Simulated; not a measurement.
# C3H9ClGe: a spread of methods and bases, part 2 of 2

Gaussian basis; the settings change from run to run. Earlier steps stand in the parts before.

## (9) B3LYP5/cc-pVTZ-DK

This run has multiplicity 3, density fitting with cc-pVTZ-jkfit, a grid of angular degree 11.

File in.yaml:

```yaml
crystal:
  periodic: [false, false, false]
  atoms:
    - {symbol: C, position_ang: [-1.793750, 0.517332, 0.196127]}
    - {symbol: Ge, position_ang: [0.095839, 0.290636, -0.205294]}
    - {symbol: C, position_ang: [1.214140, 0.364792, 1.384340]}
    - {symbol: C, position_ang: [0.447253, -1.280565, -1.296562]}
    - {symbol: Cl, position_ang: [0.664008, 2.010132, -1.423185]}
    - {symbol: H, position_ang: [-1.952442, 1.448909, 0.740195]}
    - {symbol: H, position_ang: [-2.150391, -0.313985, 0.808378]}
    - {symbol: H, position_ang: [-2.372321, 0.547999, -0.727639]}
    - {symbol: H, position_ang: [1.040504, 1.297525, 1.921820]}
    - {symbol: H, position_ang: [2.266887, 0.311845, 1.105152]}
    - {symbol: H, position_ang: [0.982182, -0.472406, 2.046479]}
    - {symbol: H, position_ang: [0.185749, -2.186899, -0.745829]}
    - {symbol: H, position_ang: [1.503637, -1.323098, -1.563527]}
    - {symbol: H, position_ang: [-0.144294, -1.241515, -2.211753]}
basis:
  gaussian: {orbitals: cc-pVTZ-DK, fitting: {mean_field: cc-pVTZ-jkfit}, final_grid: {core_spheres: 5, valence_spheres: 4, degree: 11}}
magnetization: {spin_polarized: true, initial_magnetization: 2}
hamiltonian: {xc: {name: B3LYP5}}
output: {forces: true}
```

On the command line:

```console
dft run in.yaml --threads 2 --pin off --events-out ev --progress --plain --max-ram 22528MiB --backend cuda --devices 0, --max-vram 18GiB
```

Output, shortened:

```text
Functional definition: B3LYP5
  name "B3LYP5"
  cite "Stephens, Devlin, Chabalowski & Frisch, J. Phys. Chem. 98, 11623 (1994) doi:10.1021/j100096a001"
  cite "Becke, Phys. Rev. A 38, 3098 (1988) doi:10.1103/PhysRevA.38.3098"
  cite "Lee, Yang & Parr, Phys. Rev. B 37, 785 (1988) doi:10.1103/PhysRevB.37.785"
  cite "Vosko, Wilk & Nusair, Can. J. Phys. 58, 1200 (1980) doi:10.1139/p80-159"
[...]
835 factors; integrals over basis functions are off by at most 7.0e-1 eV
[...]
mean field -72923.37492102 eV, -2679.8845991088 hartree, gradient 9.8e-9 eV, S^2 2.004938; 18 other end points of the search recorded, 0 dependent functions left out
[...]
reference -72923.37506892 eV, -2679.8846045437 hartree; 39, 37 occupied and 254, 256 virtual orbitals, 835 factors
Total energy: -72923.37506892 eV, -2679.8846045437 hartree
Relativity: scalar
[...]
Atom 4 at     0.664008     2.010132    -1.423185 Å, force     1.549072     4.604161    -3.286414 eV/Å
Atom 5 at    -1.952442     1.448909     0.740195 Å, force    -0.019031    -0.086018     0.004717 eV/Å
Atom 6 at    -2.150391    -0.313985     0.808378 Å, force    -0.270544    -0.018323     0.093165 eV/Å
Atom 7 at    -2.372321     0.547999    -0.727639 Å, force     0.140182    -0.062072    -0.030370 eV/Å
Atom 8 at     1.040504     1.297525     1.921820 Å, force    -0.192065    -0.034923    -0.308690 eV/Å
Atom 9 at     2.266887     0.311845     1.105152 Å, force    -0.162107    -0.029953    -0.236186 eV/Å
Atom 10 at     0.982182    -0.472406     2.046479 Å, force    -0.013863    -0.261511     0.277558 eV/Å
Atom 11 at     0.185749    -2.186899    -0.745829 Å, force     0.028584    -0.386565    -0.089815 eV/Å
Atom 12 at     1.503637    -1.323098    -1.563527 Å, force    -0.047617    -0.006226     0.017071 eV/Å
Atom 13 at    -0.144294    -1.241515    -2.211753 Å, force    -0.027731     0.215358     0.136834 eV/Å
Dipole moment:     0.003625    -0.281115     0.305117 e Å
```

Run time: 49 s. Hardware: 1 × H100 (card shared with other runs) with 2 threads of AMD EPYC 7R13, shared host; peak host memory 0.9 GiB.

Largest force 5.865 eV/Å, dipole 1.99 D, ⟨S²⟩ 2.005.

## (10) r2SCAN0/x2c-TZVPPall

Options: unrestricted orbitals, atoms shaken by 0.03 Å, high accuracy.

File in.yaml:

```yaml
crystal:
  periodic: [false, false, false]
  atoms:
    - {symbol: C, position_ang: [-1.776951, 0.568163, 0.221484]}
    - {symbol: Ge, position_ang: [0.046403, 0.319891, -0.192458]}
    - {symbol: C, position_ang: [1.204226, 0.387744, 1.342910]}
    - {symbol: C, position_ang: [0.425488, -1.319268, -1.318647]}
    - {symbol: Cl, position_ang: [0.589243, 2.075866, -1.399373]}
    - {symbol: H, position_ang: [-1.959023, 1.444172, 0.726712]}
    - {symbol: H, position_ang: [-2.195679, -0.312120, 0.813846]}
    - {symbol: H, position_ang: [-2.388271, 0.582134, -0.691574]}
    - {symbol: H, position_ang: [1.062950, 1.276701, 1.919203]}
    - {symbol: H, position_ang: [2.243990, 0.319042, 1.070756]}
    - {symbol: H, position_ang: [0.997116, -0.408697, 2.063519]}
    - {symbol: H, position_ang: [0.205060, -2.213426, -0.765297]}
    - {symbol: H, position_ang: [1.535416, -1.357988, -1.595799]}
    - {symbol: H, position_ang: [-0.169923, -1.194868, -2.252667]}
basis:
  gaussian: {orbitals: x2c-TZVPPall}
magnetization: {spin_polarized: true, initial_magnetization: 0}
hamiltonian: {xc: {name: r2SCAN0}}
accuracy: high
output: {forces: true}
```

The command is unchanged.

Output, shortened:

```text
Functional definition: r2SCAN0
  name "r2SCAN0"
  cite "Bursch, Neugebauer, Ehlert & Grimme, J. Chem. Phys. 156, 134105 (2022) doi:10.1063/5.0086040"
  cite "Furness, Kaplan, Ning, Perdew & Sun, J. Phys. Chem. Lett. 11, 8208 (2020) doi:10.1021/acs.jpclett.0c02405"
  cite "Furness, Kaplan, Ning, Perdew & Sun, J. Phys. Chem. Lett. 11, 9248 (2020) doi:10.1021/acs.jpclett.0c03077"
  parent r2scan
[...]
5391 factors; integrals over basis functions are off by at most 3.2e-8 eV
[...]
mean field -72930.88584489 eV, -2680.1606204697 hartree, gradient 5.0e-8 eV, S^2 0.000000; 0 other end points of the search recorded, 0 dependent functions left out
[...]
reference -72930.88584739 eV, -2680.1606205616 hartree; 38, 38 occupied and 271, 271 virtual orbitals, 5391 factors
Total energy: -72930.88584739 eV, -2680.1606205616 hartree
Relativity: scalar
[...]
Atom 4 at     0.589243     2.075866    -1.399373 Å, force    -0.063815    -0.330686     0.128831 eV/Å
Atom 5 at    -1.959023     1.444172     0.726712 Å, force    -0.278303     1.934716     1.259340 eV/Å
Atom 6 at    -2.195679    -0.312120     0.813846 Å, force     0.738347     1.205673    -0.594555 eV/Å
Atom 7 at    -2.388271     0.582134    -0.691574 Å, force     0.367926     0.071360     0.197731 eV/Å
Atom 8 at     1.062950     1.276701     1.919203 Å, force    -0.090785     0.767409     0.044508 eV/Å
Atom 9 at     2.243990     0.319042     1.070756 Å, force     0.233028     0.002668    -0.199684 eV/Å
Atom 10 at     0.997116    -0.408697     2.063519 Å, force    -0.056289    -0.159305    -0.389632 eV/Å
Atom 11 at     0.205060    -2.213426    -0.765297 Å, force    -0.367497    -0.305547     0.044813 eV/Å
Atom 12 at     1.535416    -1.357988    -1.595799 Å, force    -1.676621     0.235381     0.406846 eV/Å
Atom 13 at    -0.169923    -1.194868    -2.252667 Å, force     0.476384    -0.461561     0.817353 eV/Å
Dipole moment:    -0.194265    -0.460162     0.368061 e Å
```

Run time: 18 s. Hardware: 1 × H100 (card shared with other runs) with 2 threads of AMD EPYC 7R13, shared host; peak host memory 1.6 GiB.

Largest force 3.649 eV/Å, dipole 2.98 D, ⟨S²⟩ 0.000.

## (11) All runs side by side

```tsv
level	charge	multiplicity	geometry	functions	energy (eV)	time
B97M-V/cc-pVTZ	0	1	relaxed	293	-72290.237	14 s
CAM-B3LYP/aug-cc-pVDZ	-1	2	scaled	213	-72298.850	17 s
wB97X/def2-mTZVP	0	1	relaxed	142	-72302.403	9.1 s
LC-wPBE/def2-SVP	0	3	shaken	137	-72266.634	20 s
SPW92/def2-TZVPP	0	1	relaxed	309	-72144.753	5.5 s
CCSDT/STO-3G	0	1	shaken, point charge	51	-71407.217	87 s
wB97/cc-pVDZ	0	1	shaken	132	-72296.254	9.5 s
B3LYP5/cc-pVTZ-DK	0	3	relaxed	293	-72923.375	49 s
r2SCAN0/x2c-TZVPPall	0	1	shaken	309	-72930.886	18 s
```

## (12) Summary of results

This closing draws on all 2 parts.

```
                                         quantity                    value
                                             runs                        9
                                         quickest  SPW92/def2-TZVPP, 5.5 s
                                          slowest       CCSDT/STO-3G, 87 s
spread of total energies, same state and geometry                 157.7 eV
                  dipole, same state and geometry           2.77 to 3.02 D
```

CCSDT/STO-3G took 16 times as long as SPW92/def2-TZVPP. The jobs differ in tasks and options as well as level. The totals spread over 158 eV; they can't be compared across methods or bases. At the PBE0-D4/def2-TZVP geometry and in the same state, runs without warnings or point charges leave forces up to 0.49 eV/Å (SPW92/def2-TZVPP), against 18.0 eV/Å where the atoms were moved.
